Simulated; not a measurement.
# SnSe2: Wannier functions and tight-binding models

Where do the localised orbitals of SnSe2 sit, how far are they spread, and how do the settings change that? The runs, in order: PBE, anion s p, 6×6×4; PBE, anion s p, 6×6×2; PBE, anion s p, 12×12×4; PBE, anion p, 6×6×4; PBE, all s p, disentangled, 6×6×4; PBE, cation s and anion p, disentangled, 6×6×4; r2SCAN, anion s p, 6×6×4; r2SCAN, cation s and anion p, disentangled, 6×6×4; r2SCAN, all s p, disentangled, 6×6×4; HSE06, anion s p, 6×6×4; HSE06, anion p, 6×6×4 (level, trial orbitals, Wannier mesh).

Method: plane waves, PAW.

1 further run of the same task is left out (it didn't finish).

**1. The structure to begin with**

It takes space group P-3m1 (No. 164, trigonal). The conventional cell has a = 3.825 Å, b = 3.825 Å, c = 6.227 Å, α = 90.00°, β = 90.00°, γ = 120.00°. Sn (site symmetry -3m) is surrounded by 6 Se at 2.71 Å. Se (site symmetry 3m) is surrounded by 3 Sn at 2.71 Å.

Coordinates:

```
CELL_PARAMETERS angstrom
3.82516 0.00000 0.00000
-1.91258 3.31269 0.00000
0.00000 0.00000 6.22706
ATOMIC_POSITIONS crystal
Sn 0.00000 0.00000 0.00000
Se 0.33333 0.66667 0.25308
Se 0.66667 0.33333 0.74692
```

The cell was relaxed beforehand with r2SCAN+rVV10; those runs aren't shown. No run includes spin-orbit coupling, which matters for Sn.

**2. PBE, anion s p, 6×6×4**

File input.yaml:

```yaml
crystal:
  lattice:
    - [3.8251638426, 0.0, 0.0]
    - [-1.9125819213, 3.3126890613, 0.0]
    - [0.0, 0.0, 6.2270560849]
  atoms:
    - { symbol: Sn, position: [0.0, 0.0, 0.0] }
    - { symbol: Se, position: [0.3333333333, 0.6666666667, 0.2530760455] }
    - { symbol: Se, position: [0.6666666667, 0.3333333333, 0.7469239545] }
kpoints:
  mp_grid: { grid: [6, 6, 4] }
  band_path:
    path:
      - [[0.0, 0.0, 0.0], [0.5, 4.364904629449e-17, 6.875310488321e-18], [0.3333333333333, 0.3333333333333, 4.583540325547e-18], [0.0, 0.0, 0.0], [-8.590967314973e-35, 4.406000089684e-35, 0.5], [0.5, 4.298744022052e-17, 0.5], [0.3333333333333, 0.3333333333333, 0.5], [-8.590967314973e-35, 4.406000089684e-35, 0.5]]
      - [[0.5, 4.298744022052e-17, 0.5], [0.5, 4.364904629449e-17, 6.875310488321e-18]]
      - [[0.3333333333333, 0.3333333333333, 0.5], [0.3333333333333, 0.3333333333333, 4.583540325547e-18]]
    npoints: 10
hamiltonian:
  xc: pbe
scf:
  occupations: { method: fixed }
  n_extra_bands: 6
output:
  forces: false
  stress: false
  eigenvalues: true
  wannier:
    kmesh: [6, 6, 4]
    projections: [{ species: Se, l: s, shell: 4 }, { species: Se, l: p, shell: 4 }]
    minimise: true
    write_hr: true
    conv_tol: 1.0e-08
    max_iter: 3000
```

Launch:

```sh
dft run input.yaml --threads 4 --pin off --max-ram 3686MiB --backend cpu --events-out ev --progress --plain --runs-dir out
```

What it wrote:

```text
Warning: RAYON_NUM_THREADS=4 ignored (pool sized by the plan → 4); use --threads N
scf.n_extra_bands = 6 over 23 filled bands (N_el = 46.0): the run solves 29 bands
Engine: dft, aarch64-unknown-linux-gnu
Pseudopotentials: kind: paw
Pseudopotential: Sn, paw, valence charge 14, recommended cutoff 420 eV (normal), Sn.paw
Pseudopotential: Se, paw, valence charge 16, recommended cutoff 420 eV (normal), Se.paw
Functional definition: PBE
  parameter kappa = 0.804
  parameter beta = 0.06672455060314922
  exchange = pbe_x(kappa = kappa, mu = beta*pi^2/3)
  correlation = pbe_c(beta = beta)
Crystal: 3 atoms, lattice volume = 78.907 Å³
Basis set: ecut = 420 eV, 1545 PW (Γ)
Bands: 29, of which v1, the nominal top of the filled ones, is band 23 counted from 1 (22 counted from 0)
Symmetry: 12 space group operations
Space group: P-3m1 (ITA 164), of the structure as read, at distance tolerance 4.3e-5 Å
k-points: 24 of 144
Non-local potential: Sn, projectors of the file, l = 0: 2, l = 1: 2, l = 2: 2, l = 3: 2
Non-local potential: Se, projectors of the file, l = 0: 2, l = 1: 2, l = 2: 3, l = 3: 1
PAW form: soft (Blöchl's): semilocal exchange-correlation on the pseudo side does not see the compensation charge
PAW one-centre angular grid: Sn, 590 points (default); XC on 64 Gauss nodes
PAW one-centre angular grid: Se, 590 points (default); XC on 64 Gauss nodes
Initial density: superposition of atomic densities (neutral atoms: chi_scale 0, normalization atom), corrected by the library's trained network
Initial wavefunctions: pseudopotential atomic-orbital guess
Functional: x = pbe(κ = 0.804, μ = 0.2195149727645171), c = pbe(β = 0.06672455060314922)
SCF iter   1: F=—  HF=-16963.338683 eV  |F-HF|=—  |Δ(HF+E_count)|=         —  Δρ=1.59e-3  dr2=3.24e-3  ethr=1.77e-3  ⟨swp⟩=5.0  Hψ=2525  notcnv=0  defer=90
preconditioner: auto → Resta (q_TF=auto, 2.494 Å⁻¹)  ε∞=2.6  [insulator: Δε(μ)=0.799 eV  Ē_g=16.692 eV  n_scr=22 (ndim 8)  ℏωp=21.3 eV  f_vac=0.078  ε∞_Penn≈2.6]
SCF iter   2: F=—  HF=-16963.337408 eV  |F-HF|=—  |Δ(HF+E_count)|=   1.28e-3  Δρ=6.90e-4  dr2=2.29e-4  ethr=7.05e-6  ⟨swp⟩=3.0  Hψ=1465  notcnv=0  defer=93
SCF iter   3: F=—  HF=-16963.337503 eV  |F-HF|=—  |Δ(HF+E_count)|=   9.47e-5  Δρ=3.61e-4  dr2=5.59e-5  ethr=4.97e-7  ⟨swp⟩=2.0  Hψ=1264  notcnv=0  defer=93
SCF iter   4: F=—  HF=-16963.337556 eV  |F-HF|=—  |Δ(HF+E_count)|=   5.30e-5  Δρ=9.05e-5  dr2=4.09e-6  ethr=1.21e-7  ⟨swp⟩=2.0  Hψ=854  notcnv=0  defer=44
SCF iter   5: F=—  HF=-16963.337560 eV  |F-HF|=—  |Δ(HF+E_count)|=   4.46e-6  Δρ=1.71e-5  dr2=2.54e-7  ethr=8.90e-9  ⟨swp⟩=3.0  Hψ=1197  notcnv=0  defer=52
SCF iter   6: F=-16963.337561 eV  HF=-16963.337561 eV  |F-HF|=3.45e-8  |Δ(HF+E_count)|=   3.48e-7  Δρ=5.39e-6  dr2=2.89e-8  ethr=2.17e-10  ⟨swp⟩=8.8  Hψ=3275  notcnv=0
SCF 1 converged in 6 iterations: F = -16963.337561 eV  dr2 = 2.89e-8
NSCF: frozen V_eff on 93 k-points
NSCF: frozen V_eff on 27 k-points
the Wannier pass solved 27 of the 144 points of its mesh, and has the states at the others by symmetry: states obtained by the crystal's operations at points that were solved too leave a residual of 2.77e-13 eV (read by the count's bands and the next), within 1.11e-5 eV
SCF converged after 6 iterations
Free energy (F): -16963.337561 eV
Harris-Foulkes:  -16963.337561 eV  (|F-HF|=3.45e-8)
Internal energy: -16963.337561 eV  (E = F + TS)
E sigma→0 (E₀):  -16963.337561 eV
Fermi energy:    7.749223 eV
--- Per-component energies (eV) ---
  E_band       = -870.170700
  E_kinetic    = 424.986444
  E_local      = -6107.308078  (includes V_loc(G=0)·N_el)
  E_nonlocal   = -1222.412725
  E_hartree    = 3125.403612
  E_xc         = -589.819893
  E_vxc        = -291.312966  (∫ρ·V_xc dr)
  E_paw        = -7963.778469  (= ΣΔE_a)
  E_vpaw       = 75.074631  (= ΣTr[D̂ρ^β])
  E_aug_tail   = -0.001229  (compensation charges beyond the density's cutoff)
  E_ewald      = -4630.407223
  E_smearing   = -0.000000  (= −TS)
  E_closure    = -0.000000  (closes the sum)
  Σ components = -16963.337561   (vs F -16963.337561, Δ=0.00e0)
--- Band table (eV; the first three rows and the last of 24) ---
  k-point 0: bands = ["-38.9771", "-38.9771", "-38.9771", "-38.9771", "-38.9526", "-38.9526", "-38.9521", "-38.9521", "-38.9429", "-38.9427", "-13.4272", "-13.4272", "-13.3921", "-13.3799", "-13.3799", "-5.9711", "-4.3493", "1.6706", "7.2343", "7.2343", "7.5027", "7.5027", "7.6764", "8.8080", "10.8711", "12.4532", "12.4532", "15.8475", "16.8031"]
  k-point 1: bands = ["-38.9771", "-38.9771", "-38.9771", "-38.9771", "-38.9525", "-38.9525", "-38.9522", "-38.9522", "-38.9428", "-38.9427", "-13.4272", "-13.4272", "-13.3920", "-13.3799", "-13.3799", "-5.8902", "-4.5114", "2.0524", "6.5518", "7.1759", "7.1759", "7.5906", "7.5906", "9.6880", "10.8557", "12.3206", "12.3206", "15.9893", "16.4884"]
  k-point 2: bands = ["-38.9771", "-38.9771", "-38.9771", "-38.9771", "-38.9524", "-38.9524", "-38.9523", "-38.9523", "-38.9428", "-38.9427", "-13.4272", "-13.4272", "-13.3919", "-13.3799", "-13.3799", "-5.7904", "-4.6877", "2.5297", "5.7074", "7.1358", "7.1358", "7.6611", "7.6611", "10.2442", "10.7827", "12.1948", "12.1948", "15.7343", "16.2570"]
  k-point 23: bands = ["-38.9768", "-38.9768", "-38.9768", "-38.9768", "-38.9525", "-38.9525", "-38.9525", "-38.9524", "-38.9424", "-38.9424", "-13.4429", "-13.4429", "-13.3795", "-13.3795", "-13.3615", "-3.9639", "-3.9639", "0.5875", "3.7444", "3.7444", "4.2019", "7.3966", "7.3966", "10.1239", "12.3290", "12.3290", "13.8430", "16.0999", "16.9480"]
Wannier search: line search 1 of at most 3000: gauge-dependent spread (as the search counts it) 4.8866811 Å², largest recent change 1.2e0 Å² and fall left 6.7e-2 Å² against conv_tol 1.0e-8 Å², 0 stops escaped
```

It took 3.1 s on 4 threads of Arm Neoverse V2, shared host; peak memory 0.39 GiB.

wannier.win, as written (k points left out):

```
! dft wannier90 interface
! projections by site (counted from 0) and shell: 1 4S, 2 4S, 1 4P, 2 4P
! states of the run's bands (counted from 1): 16-23
! their least projectability: 0.5459
num_bands = 8
num_wann  = 8
num_iter  = 2000
conv_tol = 1e-8
conv_window = 5
guiding_centres = true
write_hr = true

begin unit_cell_cart
Ang
  3.8251638425830836  0.0  0.0
  -1.9125819212915418  3.31268906131465  0.0
  0.0  0.0  6.2270560849
end unit_cell_cart

begin atoms_frac
Sn  0.0  0.0  0.0
Se  0.3333333333333333  0.6666666666666666  0.2530760455
Se  0.6666666666666666  0.3333333333333333  0.7469239545
end atoms_frac

mp_grid = 6 6 4
```

wannier.win names the bands that the functions span: 16-23 (counted from 1; 23 are filled).

The head of wannier.spreads.toml:

```toml
omega_i_ang2 = 13.99645926838366
omega_d_ang2 = 0.03217993318818315
omega_od_ang2 = 1.7040895804397471
omega_total_ang2 = 15.73272878201159
least_projectability = 0.5458659324650412
b_vectors_match_mmn = true
n_iter = 25
converged = true
rejected_fitted_steps = 0
```

The functions (centres in Å, on-site energies from the top of the filled bands):

```
n       x      y      z  spread (Å²)  on-site (eV)  nearest atoms  distance (Å)
1   0.000  2.208  1.985        1.838        -5.694            Se2          0.41
2   1.913  1.104  4.242        1.838        -5.694            Se3          0.41
3   0.639  2.577  1.083        2.009        -4.909            Se2          0.89
4  -0.639  2.577  1.083        2.009        -4.909            Se2          0.89
5   0.000  1.471  1.083        2.009        -4.909            Se2          0.89
6   1.274  0.735  5.144        2.009        -4.909            Se3          0.89
7   2.551  0.735  5.144        2.009        -4.909            Se3          0.89
8   1.913  1.842  5.144        2.009        -4.909            Se3          0.89
```

The largest hoppings ⟨m, 0|H|n, R⟩, one of each Hermitian pair (signs follow the phases of the functions):

```
m  n      R  distance (Å)  t (eV)
2  6  0 0 0          1.17  -2.623
1  5  0 0 0          1.17   2.623
1  4  0 0 0          1.17   2.623
2  8  0 0 0          1.17  -2.623
2  7  0 0 0          1.17  -2.623
1  3  0 0 0          1.17   2.623
6  8  0 0 0          1.28  -1.993
4  5  0 0 0          1.28  -1.993
```

Interpolated bands at the corners of the path, eV from the top of the filled bands:

```
point      e1      e2     e3     e4     e5     e6     e7     e8
    Γ  -13.77  -12.14  -6.12  -0.56  -0.56  -0.29  -0.29  -0.12
    M  -12.20  -11.70  -7.06  -4.32  -2.88  -2.46  -1.25  -0.26
    K  -11.77  -11.77  -7.27  -3.54  -3.54  -3.22  -1.54  -1.54
    Γ  -13.77  -12.14  -6.12  -0.56  -0.56  -0.29  -0.29  -0.12
    A  -13.59  -12.48  -5.27  -2.09  -0.66  -0.66  -0.13  -0.13
    L  -12.10  -11.78  -7.18  -4.76  -2.29  -1.99  -0.83  -0.66
    H  -11.76  -11.76  -7.21  -4.05  -4.05  -3.59  -0.40  -0.40
    A  -13.59  -12.48  -5.27  -2.09  -0.66  -0.66  -0.13  -0.13
    L  -12.10  -11.78  -7.18  -4.76  -2.29  -1.99  -0.83  -0.66
    M  -12.20  -11.70  -7.06  -4.32  -2.88  -2.46  -1.25  -0.26
    H  -11.76  -11.76  -7.21  -4.05  -4.05  -3.59  -0.40  -0.40
    K  -11.77  -11.77  -7.27  -3.54  -3.54  -3.22  -1.54  -1.54
```

Along the path each interpolated band stays within 0.01, 0.00, 0.03, 0.09, 0.05, 0.06, 0.05, 0.03 eV of the nearest computed level, from the lowest band up.

**3. PBE, anion s p, 6×6×2**

input.yaml: that of step 2 with these lines changed.

```diff
@@ -27,3 +27,3 @@
   wannier:
-    kmesh: [6, 6, 4]
+    kmesh: [6, 6, 2]
     projections: [{ species: Se, l: s, shell: 4 }, { species: Se, l: p, shell: 4 }]
```

Launch:

```sh
dft run input.yaml --threads 4 --pin off --max-ram 3686MiB --backend cpu --events-out ev --progress --plain --runs-dir out
```

What it wrote, shortened:

```text
Warning: RAYON_NUM_THREADS=4 ignored (pool sized by the plan → 4); use --threads N
scf.n_extra_bands = 6 over 23 filled bands (N_el = 46.0): the run solves 29 bands
[...]
[... 4 set-up lines as earlier in the session ...]
[...]
Crystal: 3 atoms, lattice volume = 78.907 Å³
[...]
SCF converged after 6 iterations
Free energy (F): -16963.337561 eV
[...]
E sigma→0 (E₀):  -16963.337561 eV
Fermi energy:    7.749223 eV
[...]
--- Band table (eV; the first three rows and the last of 24) ---
[...]
Wannier search: line search 1 of at most 3000: gauge-dependent spread (as the search counts it) 4.9507947 Å², largest recent change 1.0e0 Å² and fall left 6.8e-2 Å² against conv_tol 1.0e-8 Å², 0 stops escaped
```

Wall time 2.6 s (4 threads of Arm Neoverse V2, shared host); peak memory 0.38 GiB.

wannier.win names the bands that the functions span: 16-23 (counted from 1; 23 are filled).

The head of wannier.spreads.toml:

```toml
omega_i_ang2 = 13.226909405334055
omega_d_ang2 = 0.03483087136259927
omega_od_ang2 = 1.7953025301619534
omega_total_ang2 = 15.057042806858608
least_projectability = 0.5458659325198526
b_vectors_match_mmn = true
n_iter = 27
converged = true
rejected_fitted_steps = 0
```

The functions (centres in Å, on-site energies from the top of the filled bands):

```
n       x      y      z  spread (Å²)  on-site (eV)  nearest atoms  distance (Å)
1   0.000  2.208  2.013        1.753        -5.483            Se2          0.44
2   1.913  1.104  4.214        1.753        -5.483            Se3          0.44
3   0.642  2.579  1.094        1.925        -4.979            Se2          0.88
4  -0.642  2.579  1.094        1.925        -4.979            Se2          0.88
5   0.000  1.467  1.094        1.925        -4.979            Se2          0.88
6   1.270  0.733  5.133        1.925        -4.979            Se3          0.88
7   2.555  0.733  5.133        1.925        -4.979            Se3          0.88
8   1.913  1.846  5.133        1.925        -4.979            Se3          0.88
```

Along the path each interpolated band stays within 0.01, 0.01, 0.07, 0.25, 0.06, 0.13, 0.18, 0.06 eV of the nearest computed level, from the lowest band up.

**4. PBE, anion s p, 12×12×4**

input.yaml: that of step 3 with these lines changed.

```diff
@@ -27,3 +27,3 @@
   wannier:
-    kmesh: [6, 6, 2]
+    kmesh: [12, 12, 4]
     projections: [{ species: Se, l: s, shell: 4 }, { species: Se, l: p, shell: 4 }]
```

Launch:

```sh
dft run input.yaml --threads 4 --pin off --max-ram 3686MiB --backend cpu --events-out ev --progress --plain --runs-dir out
```

What it wrote, shortened:

```text
Warning: RAYON_NUM_THREADS=4 ignored (pool sized by the plan → 4); use --threads N
scf.n_extra_bands = 6 over 23 filled bands (N_el = 46.0): the run solves 29 bands
[...]
[... 4 set-up lines as earlier in the session ...]
[...]
Crystal: 3 atoms, lattice volume = 78.907 Å³
[...]
SCF converged after 6 iterations
Free energy (F): -16963.337561 eV
[...]
E sigma→0 (E₀):  -16963.337561 eV
Fermi energy:    7.749223 eV
[...]
--- Band table (eV; the first three rows and the last of 24) ---
[...]
Wannier search: line search 1 of at most 3000: gauge-dependent spread (as the search counts it) 5.0143398 Å², largest recent change 1.4e0 Å² and fall left 2.8e-2 Å² against conv_tol 1.0e-8 Å², 0 stops escaped
```

Wall time 5.9 s (4 threads of Arm Neoverse V2, shared host); peak memory 0.69 GiB.

wannier.win names the bands that the functions span: 16-23 (counted from 1; 23 are filled).

The head of wannier.spreads.toml:

```toml
omega_i_ang2 = 15.054359098803957
omega_d_ang2 = 0.0343160619127641
omega_od_ang2 = 1.6139935529901257
omega_total_ang2 = 16.702668713706846
least_projectability = 0.5458659324957463
b_vectors_match_mmn = true
n_iter = 25
converged = true
rejected_fitted_steps = 0
```

The functions (centres in Å, on-site energies from the top of the filled bands):

```
n       x      y      z  spread (Å²)  on-site (eV)  nearest atoms  distance (Å)
1   0.000  2.208  1.984        1.883        -5.681            Se2          0.41
2   1.913  1.104  4.243        1.883        -5.681            Se3          0.41
3  -0.638  2.577  1.083        2.156        -4.914            Se2          0.89
4   0.638  2.577  1.083        2.156        -4.914            Se2          0.89
5   0.000  1.472  1.083        2.156        -4.914            Se2          0.89
6   1.274  0.736  5.144        2.156        -4.914            Se3          0.89
7   2.551  0.736  5.144        2.156        -4.914            Se3          0.89
8   1.913  1.841  5.144        2.156        -4.914            Se3          0.89
```

Along the path each interpolated band stays within 0.00, 0.00, 0.01, 0.04, 0.01, 0.06, 0.03, 0.02 eV of the nearest computed level, from the lowest band up.

[end of part 1 of 4]
